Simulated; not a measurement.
# Si3BTe2: a closer look at a trial structure, part 3 of 4

This session takes a relaxed cell of Si3BTe2 and sets out to see whether it has a gap, which orbitals make up the states near it and how charge is shared, tighten the relaxation, compute its phonons and repeat the electronic structure at other levels of theory.

DFT PBE, scalar-relativistic, plane waves, PAW. Earlier steps stand in the parts before.

## (6) Phonon dispersion

The input, input.yaml:

```yaml
crystal:
  lattice:
    - [3.5545707497, 0.0, 0.0]
    - [0.0, 3.7114140667, 0.0]
    - [0.0, 0.0, 11.3364020836]
  atoms:
    - { symbol: Si, position: [0.5, 0.0, 0.9685977674] }
    - { symbol: Si, position: [0.0, 0.0, 0.8360393793] }
    - { symbol: Si, position: [0.0, 0.5, 0.1477843198] }
    - { symbol: B, position: [0.5, 0.5, 0.0572935627] }
    - { symbol: Te, position: [0.0, 0.0, 0.3063833048] }
    - { symbol: Te, position: [0.0, 0.5, 0.6839016662] }
basis:
  ecutwfc: 420
kpoints:
  mp_grid: { grid: [10, 10, 4] }
hamiltonian:
  xc: pbe
scf:
  occupations: { method: fermi_dirac, width: 0.15 }
output:
  eigenvalues: true
phonons:
  method: dfpt
  eigenvectors: true
  qmesh: [2, 2, 1]
  temperatures: { t_max: 1000, t_step: 100 }
  qpath:
    path:
      - [[0.0, 0.0, 0.0], [0.5, 0.0, 0.0], [0.5, 0.5, 0.0], [0.0, 0.5, 0.0], [0.0, 0.0, 0.0], [0.0, 0.0, 0.5], [0.5, 0.0, 0.5], [0.5, 0.5, 0.5], [0.0, 0.5, 0.5], [0.0, 0.0, 0.5]]
      - [[0.5, 0.0, 0.0], [0.5, 0.0, 0.5]]
      - [[0.0, 0.5, 0.0], [0.0, 0.5, 0.5]]
      - [[0.5, 0.5, 0.0], [0.5, 0.5, 0.5]]
    npoints: 8
```

On the command line:

```bash
$ dft run input.yaml --threads 1 --pin off --max-ram 2560MiB --backend cpu --events-out ev --progress --plain --runs-dir out
```

Output:

```text
Warning: RAYON_NUM_THREADS=1 ignored (pool sized by the plan → 1); use --threads N
band count auto-derived: 31 (N_el = 47.0; filled up to band 24; 30 by the electrons, moments and atoms)
Engine: dft, x86_64-unknown-linux-gnu
Pseudopotentials: kind: paw
Pseudopotential: Si, paw, valence charge 4, recommended cutoff 420 eV (normal), Si.paw
Pseudopotential: B, paw, valence charge 3, recommended cutoff 420 eV (normal), B.paw
Pseudopotential: Te, paw, valence charge 16, recommended cutoff 420 eV (normal), Te.paw
Functional definition: PBE
  parameter kappa = 0.804
  parameter beta = 0.06672455060314922
  exchange = pbe_x(kappa = kappa, mu = beta*pi^2/3)
  correlation = pbe_c(beta = beta)
Crystal: 6 atoms, lattice volume = 149.555 Å³
Basis set: ecut = 420 eV, 2915 PW (Γ), exchange–correlation on 48×50×160 points (8 copies of the dense FFT grid, shifted against one another)
Bands: 31, of which v1, the nominal top of the filled ones, is band 24 counted from 1 (23 counted from 0)
Symmetry: 4 space group operations
k-points: 108 of 400 (time reversal used)
Non-local potential: Si, projectors of the file, l = 0: 2, l = 1: 2, l = 2: 2
Non-local potential: B, projectors of the file, l = 0: 2, l = 1: 2, l = 2: 1
Non-local potential: Te, projectors of the file, l = 0: 2, l = 1: 2, l = 2: 2, l = 3: 2
PAW form: soft (Blöchl's): semilocal exchange-correlation on the pseudo side does not see the compensation charge
PAW one-centre angular grid: Si, 110 points (default); XC on 64 Gauss nodes
PAW one-centre angular grid: B, 110 points (default); XC on 64 Gauss nodes
PAW one-centre angular grid: Te, 590 points (default); XC on 64 Gauss nodes
Initial density: superposition of atomic densities (neutral atoms: chi_scale 0, normalization atom), corrected by the library's trained network
Initial wavefunctions: pseudopotential atomic-orbital guess
Functional: x = pbe(κ = 0.804, μ = 0.2195149727645171), c = pbe(β = 0.06672455060314922)
SCF iter   1: F=—  HF=-16023.001334 eV  |F-HF|=—  |Δ(HF+E_count)|=         —  Δρ=2.47e-3  dr2=2.56e-2  ethr=1.77e-3  ⟨swp⟩=7.5  Hψ=16506  notcnv=0
preconditioner: auto → LDOS  [metal: Δε(μ)=0.065 eV  Ē_g=8.504 eV  σ=0.150 eV  W_gap=0.11  n_scr=28 (ndim 8)  ℏωp=15.8 eV  f_vac=0.082  D(μ)=0.95/eV (n_scr^D=2)  β→1.0]
SCF iter   2: F=—  HF=-16023.003097 eV  |F-HF|=—  |Δ(HF+E_count)|=   1.76e-3  Δρ=1.38e-3  dr2=2.09e-2  ethr=5.44e-5  ⟨swp⟩=2.1  Hψ=6088  notcnv=0
SCF iter   3: F=—  HF=-16023.000666 eV  |F-HF|=—  |Δ(HF+E_count)|=   2.43e-3  Δρ=5.83e-4  dr2=4.35e-3  ethr=4.45e-5  ⟨swp⟩=2.1  Hψ=3963  notcnv=0
SCF iter   4: F=—  HF=-16023.000187 eV  |F-HF|=—  |Δ(HF+E_count)|=   4.80e-4  Δρ=1.35e-4  dr2=1.35e-4  ethr=9.25e-6  ⟨swp⟩=1.8  Hψ=3494  notcnv=0
SCF iter   5: F=—  HF=-16023.000178 eV  |F-HF|=—  |Δ(HF+E_count)|=   8.33e-6  Δρ=3.67e-5  dr2=5.97e-6  ethr=2.88e-7  ⟨swp⟩=2.1  Hψ=4000  notcnv=0
SCF iter   6: F=—  HF=-16023.000177 eV  |F-HF|=—  |Δ(HF+E_count)|=   1.51e-6  Δρ=1.26e-5  dr2=3.70e-7  ethr=1.27e-8  ⟨swp⟩=2.0  Hψ=5303  notcnv=0
SCF iter   7: F=—  HF=-16023.000176 eV  |F-HF|=—  |Δ(HF+E_count)|=   1.95e-7  Δρ=3.51e-6  dr2=4.19e-8  ethr=7.88e-10  ⟨swp⟩=2.7  Hψ=5854  notcnv=0
SCF iter   8: F=—  HF=-16023.000176 eV  |F-HF|=—  |Δ(HF+E_count)|=   1.01e-8  Δρ=1.28e-6  dr2=6.18e-9  ethr=8.92e-11  ⟨swp⟩=2.1  Hψ=5778  notcnv=0
SCF iter   9: F=—  HF=-16023.000176 eV  |F-HF|=—  |Δ(HF+E_count)|=  1.33e-10  Δρ=3.69e-7  dr2=1.74e-10  ethr=1.32e-11  ⟨swp⟩=2.4  Hψ=5168  notcnv=0
SCF iter  10: F=—  HF=-16023.000176 eV  |F-HF|=—  |Δ(HF+E_count)|=  1.29e-10  Δρ=1.09e-7  dr2=1.28e-11  ethr=1.00e-12  ⟨swp⟩=2.3  Hψ=4569  notcnv=0
SCF iter  11: F=-16023.000176 eV  HF=-16023.000176 eV  |F-HF|=0.00e0  |Δ(HF+E_count)|=  1.27e-11  Δρ=2.50e-8  dr2=8.50e-13  ethr=1.00e-12  ⟨swp⟩=6.4  Hψ=14786  notcnv=0
SCF 1 converged in 11 iterations: F = -16023.000176 eV  dr2 = 8.50e-13
phonons: the bands overlap, so this run is a metal and interpolates without the dipole-dipole term. If the crystal is really an insulator or semiconductor, its LO-TO splitting is missing
NSCF: frozen V_eff on 108 k-points
NSCF: frozen V_eff on 108 k-points
DFPT response loops at q = (0, 0, 0) (fractional): preconditioner auto → Kerker (q_TF=auto, 2.250 Å⁻¹) (partly filled bands, converged f_vac=0.086); β = 1.00, the filter's whole step (`scf.mixing.beta` (0.50) is not read by the response loops under this deck's `scf.mixing.preconditioner`; to damp them name `kerker` or `kerker_dos`, under which they read `scf.mixing.beta`, and type it under 1.00, their step now; both keys bind the ground state too); Broyden in place of MSR1
NSCF: frozen V_eff on 216 k-points
DFPT response loops at q = (0, -0.5, 0) (fractional): mixed as the last ones told, above
NSCF: frozen V_eff on 216 k-points
DFPT response loops at q = (-0.5, 0, 0) (fractional): mixed as the last ones told, above
NSCF: frozen V_eff on 216 k-points
DFPT response loops at q = (-0.5, -0.5, 0) (fractional): mixed as the last ones told, above
```

It took 28 min on 1 thread of Intel Xeon 6975P-C (Granite Rapids), shared host.

It was stopped at the time limit.

## (7) Phonons at the zone centre

input.yaml, as its differences from that of step 6:

```diff
@@ -25,10 +25 @@
   eigenvectors: true
-  qmesh: [2, 2, 1]
-  temperatures: { t_max: 1000, t_step: 100 }
-  qpath:
-    path:
-      - [[0.0, 0.0, 0.0], [0.5, 0.0, 0.0], [0.5, 0.5, 0.0], [0.0, 0.5, 0.0], [0.0, 0.0, 0.0], [0.0, 0.0, 0.5], [0.5, 0.0, 0.5], [0.5, 0.5, 0.5], [0.0, 0.5, 0.5], [0.0, 0.0, 0.5]]
-      - [[0.5, 0.0, 0.0], [0.5, 0.0, 0.5]]
-      - [[0.0, 0.5, 0.0], [0.0, 0.5, 0.5]]
-      - [[0.5, 0.5, 0.0], [0.5, 0.5, 0.5]]
-    npoints: 8
```

On the command line:

```bash
$ dft run input.yaml --threads 1 --pin off --max-ram 2560MiB --backend cpu --events-out ev --progress --plain --runs-dir out
```

Output:

```text
Warning: RAYON_NUM_THREADS=1 ignored (pool sized by the plan → 1); use --threads N
band count auto-derived: 31 (N_el = 47.0; filled up to band 24; 30 by the electrons, moments and atoms)
zone centre: on kpoints.mp_grid the ground state, and the responses unless they are solved on pairs of k-points, stand on 108 of the mesh's 400 k-points, reduced under 4 symmetry operations, with k and −k counted as one. Each operation leaves every solved displacement unchanged or reverses it
Engine: dft, x86_64-unknown-linux-gnu
Pseudopotentials: kind: paw
Pseudopotential: Si, paw, valence charge 4, recommended cutoff 420 eV (normal), Si.paw
Pseudopotential: B, paw, valence charge 3, recommended cutoff 420 eV (normal), B.paw
Pseudopotential: Te, paw, valence charge 16, recommended cutoff 420 eV (normal), Te.paw
Functional definition: PBE
  parameter kappa = 0.804
  parameter beta = 0.06672455060314922
  exchange = pbe_x(kappa = kappa, mu = beta*pi^2/3)
  correlation = pbe_c(beta = beta)
Crystal: 6 atoms, lattice volume = 149.555 Å³
Basis set: ecut = 420 eV, 2915 PW (Γ), exchange–correlation on 48×50×160 points (8 copies of the dense FFT grid, shifted against one another)
Bands: 31, of which v1, the nominal top of the filled ones, is band 24 counted from 1 (23 counted from 0)
Symmetry: 4 space group operations
k-points: 108 of 400 (time reversal used)
Non-local potential: Si, projectors of the file, l = 0: 2, l = 1: 2, l = 2: 2
Non-local potential: B, projectors of the file, l = 0: 2, l = 1: 2, l = 2: 1
Non-local potential: Te, projectors of the file, l = 0: 2, l = 1: 2, l = 2: 2, l = 3: 2
PAW form: soft (Blöchl's): semilocal exchange-correlation on the pseudo side does not see the compensation charge
PAW one-centre angular grid: Si, 110 points (default); XC on 64 Gauss nodes
PAW one-centre angular grid: B, 110 points (default); XC on 64 Gauss nodes
PAW one-centre angular grid: Te, 590 points (default); XC on 64 Gauss nodes
Initial density: superposition of atomic densities (neutral atoms: chi_scale 0, normalization atom), corrected by the library's trained network
Initial wavefunctions: pseudopotential atomic-orbital guess
Functional: x = pbe(κ = 0.804, μ = 0.2195149727645171), c = pbe(β = 0.06672455060314922)
SCF iter   1: F=—  HF=-16023.001334 eV  |F-HF|=—  |Δ(HF+E_count)|=         —  Δρ=2.47e-3  dr2=2.56e-2  ethr=1.77e-3  ⟨swp⟩=7.5  Hψ=16506  notcnv=0
preconditioner: auto → LDOS  [metal: Δε(μ)=0.065 eV  Ē_g=8.504 eV  σ=0.150 eV  W_gap=0.11  n_scr=28 (ndim 8)  ℏωp=15.8 eV  f_vac=0.082  D(μ)=0.95/eV (n_scr^D=2)  β→1.0]
SCF iter   2: F=—  HF=-16023.003097 eV  |F-HF|=—  |Δ(HF+E_count)|=   1.76e-3  Δρ=1.38e-3  dr2=2.09e-2  ethr=5.44e-5  ⟨swp⟩=2.1  Hψ=6088  notcnv=0
SCF iter   3: F=—  HF=-16023.000666 eV  |F-HF|=—  |Δ(HF+E_count)|=   2.43e-3  Δρ=5.83e-4  dr2=4.35e-3  ethr=4.45e-5  ⟨swp⟩=2.1  Hψ=3963  notcnv=0
SCF iter   4: F=—  HF=-16023.000187 eV  |F-HF|=—  |Δ(HF+E_count)|=   4.80e-4  Δρ=1.35e-4  dr2=1.35e-4  ethr=9.25e-6  ⟨swp⟩=1.8  Hψ=3494  notcnv=0
SCF iter   5: F=—  HF=-16023.000178 eV  |F-HF|=—  |Δ(HF+E_count)|=   8.33e-6  Δρ=3.67e-5  dr2=5.97e-6  ethr=2.88e-7  ⟨swp⟩=2.1  Hψ=4000  notcnv=0
SCF iter   6: F=—  HF=-16023.000177 eV  |F-HF|=—  |Δ(HF+E_count)|=   1.51e-6  Δρ=1.26e-5  dr2=3.70e-7  ethr=1.27e-8  ⟨swp⟩=2.0  Hψ=5303  notcnv=0
SCF iter   7: F=—  HF=-16023.000176 eV  |F-HF|=—  |Δ(HF+E_count)|=   1.95e-7  Δρ=3.51e-6  dr2=4.19e-8  ethr=7.88e-10  ⟨swp⟩=2.7  Hψ=5854  notcnv=0
SCF iter   8: F=—  HF=-16023.000176 eV  |F-HF|=—  |Δ(HF+E_count)|=   1.01e-8  Δρ=1.28e-6  dr2=6.18e-9  ethr=8.92e-11  ⟨swp⟩=2.1  Hψ=5778  notcnv=0
SCF iter   9: F=—  HF=-16023.000176 eV  |F-HF|=—  |Δ(HF+E_count)|=  1.33e-10  Δρ=3.69e-7  dr2=1.74e-10  ethr=1.32e-11  ⟨swp⟩=2.4  Hψ=5168  notcnv=0
SCF iter  10: F=—  HF=-16023.000176 eV  |F-HF|=—  |Δ(HF+E_count)|=  1.29e-10  Δρ=1.09e-7  dr2=1.28e-11  ethr=1.00e-12  ⟨swp⟩=2.3  Hψ=4569  notcnv=0
SCF iter  11: F=-16023.000176 eV  HF=-16023.000176 eV  |F-HF|=0.00e0  |Δ(HF+E_count)|=  1.27e-11  Δρ=2.50e-8  dr2=8.50e-13  ethr=1.00e-12  ⟨swp⟩=6.4  Hψ=14786  notcnv=0
SCF 1 converged in 11 iterations: F = -16023.000176 eV  dr2 = 8.50e-13
DFPT response loops at Γ: preconditioner auto → Kerker (q_TF=auto, 2.250 Å⁻¹) (partly filled bands, converged f_vac=0.086); β = 1.00, the filter's whole step (`scf.mixing.beta` (0.50) is not read by the response loops under this deck's `scf.mixing.preconditioner`; to damp them name `kerker` or `kerker_dos`, under which they read `scf.mixing.beta`, and type it under 1.00, their step now; both keys bind the ground state too); Broyden in place of MSR1
SCF converged after 11 iterations
Free energy (F): -16023.000176 eV
Harris-Foulkes:  -16023.000176 eV  (|F-HF|=0.00e0)
Internal energy: -16022.927109 eV  (E = F + TS)
E sigma→0 (E₀):  -16022.963643 eV
Entropy (-TS):   -0.073067 eV (-12.178 meV/atom)
Fermi energy:    6.686522 eV
--- Per-component energies (eV) ---
  E_band       = -578.523724
  E_kinetic    = 527.816702
  E_local      = -3423.666235  (includes V_loc(G=0)·N_el)
  E_nonlocal   = -531.608695
  E_hartree    = 2001.912729
  E_xc         = -445.012893
  E_vxc        = -384.892627  (∫ρ·V_xc dr)
  E_paw        = -10941.341961  (= ΣΔE_a)
  E_vpaw       = -769.998014  (= ΣTr[D̂ρ^β])
  E_aug_tail   = -0.000327  (compensation charges beyond the density's cutoff)
  E_ewald      = -3211.026428
  E_smearing   = -0.073067  (= −TS)
  E_closure    = -0.000000  (closes the sum)
  Σ components = -16023.000176   (vs F -16023.000176, Δ=0.00e0)
--- Band table (eV; the first three rows and the last of 108) ---
  k-point 0: bands = ["-30.6937", "-30.6924", "-30.6316", "-30.5996", "-30.5916", "-30.3129", "-30.3011", "-30.2929", "-30.2735", "-30.2655", "-6.6541", "-6.1917", "-4.3524", "-1.7654", "1.0303", "3.5511", "3.5698", "4.1394", "4.2877", "5.2810", "5.4696", "5.5950", "7.0242", "7.7110", "7.8956", "7.9635", "8.7004", "9.0939", "9.4099", "10.2014", "10.7986"]
  k-point 1: bands = ["-30.6937", "-30.6924", "-30.6316", "-30.5996", "-30.5916", "-30.3129", "-30.3011", "-30.2929", "-30.2735", "-30.2655", "-6.6481", "-6.2034", "-4.3344", "-1.8117", "1.1709", "3.2828", "3.5545", "4.1401", "4.2771", "5.4828", "5.5708", "5.5884", "7.0511", "7.7089", "7.8524", "7.9358", "8.6054", "9.0576", "9.3220", "9.9422", "11.2352"]
  k-point 2: bands = ["-30.6937", "-30.6924", "-30.6316", "-30.5996", "-30.5916", "-30.3129", "-30.3011", "-30.2929", "-30.2735", "-30.2655", "-6.6418", "-6.2153", "-4.3161", "-1.8566", "1.3341", "3.0123", "3.5580", "4.1408", "4.2665", "5.4960", "5.5818", "5.8410", "7.0794", "7.6946", "7.7942", "7.9067", "8.4975", "9.0228", "9.2533", "9.8479", "11.3060"]
  k-point 107: bands = ["-30.6956", "-30.6810", "-30.6384", "-30.5955", "-30.5829", "-30.3041", "-30.2996", "-30.2955", "-30.2694", "-30.2619", "-4.3048", "-3.8665", "-1.6049", "-1.2456", "-1.0042", "-0.6311", "1.8699", "2.3805", "2.8859", "3.0064", "3.3158", "3.5432", "3.7992", "4.0638", "7.3580", "8.1545", "8.3489", "9.1527", "9.4235", "9.5154", "11.0773"]
--- Phonons (Γ-DFPT): 18 representative perturbations + reference, on 108 of 400 k-points (Σ response iterations 60) ---
  k mesh reduced under 4 symmetry operations, with k and −k counted as one. Each operation leaves every solved displacement unchanged or reverses it
  ASR residual: 3.729e-5 → 0.000e0 eV/Å²; symmetrization residual: 1.278e-5 eV/Å²
  ASR residual per site (eV/Å²): 1.20e-5 3.55e-5 3.73e-5 2.55e-5 3.34e-5 3.34e-5
  Γ frequencies (cm⁻¹): 0.00 0.00 0.00 49.62 67.29 95.12 96.02 167.59 171.50 246.00 297.09 304.03 371.27 452.86 458.31 588.23 600.30 673.42
  non-analytic LO–TO correction: not included (Born effective charges unavailable; polar crystals: no LO–TO splitting at Γ)
```

Run time: 8.4 min. Hardware: 1 thread of Intel Xeon 6975P-C (Granite Rapids), shared host; peak memory 1.7 GiB.

Optical levels at the zone centre, without the three acoustic modes (i: imaginary):

| cm⁻¹ | modes |
| --- | --- |
| 50 | 1 |
| 67 | 1 |
| 95 | 1 |
| 96 | 1 |
| 168 | 1 |
| 172 | 1 |
| 246 | 1 |
| 297 | 1 |
| 304 | 1 |
| 371 | 1 |
| 453 | 1 |
| 458 | 1 |
| 588 | 1 |
| 600 | 1 |
| 673 | 1 |

Displacements in the lowest optical mode (50 cm⁻¹), eigenvector over the root of the mass, scaled so that the longest move is 1.

| atom | x | y | z |
| --- | --- | --- | --- |
| Si1 | 0.03 | 0.00 | 0.00 |
| Si2 | -0.09 | 0.00 | 0.00 |
| Si3 | 0.32 | 0.00 | 0.00 |
| B4 | 0.25 | 0.00 | 0.00 |
| Te5 | 0.92 | 0.00 | 0.00 |
| Te6 | -1.00 | 0.00 | 0.00 |

Displacements in the highest mode (673 cm⁻¹), eigenvector over the root of the mass, scaled so that the longest move is 1.

| atom | x | y | z |
| --- | --- | --- | --- |
| Si1 | 0.08 | 0.00 | 0.00 |
| Si2 | -0.04 | 0.00 | 0.00 |
| Si3 | 0.34 | 0.00 | 0.00 |
| B4 | -1.00 | 0.00 | 0.00 |
| Te5 | 0.00 | 0.00 | 0.00 |
| Te6 | 0.00 | 0.00 | 0.00 |

(Continued in part 4 of 4.)
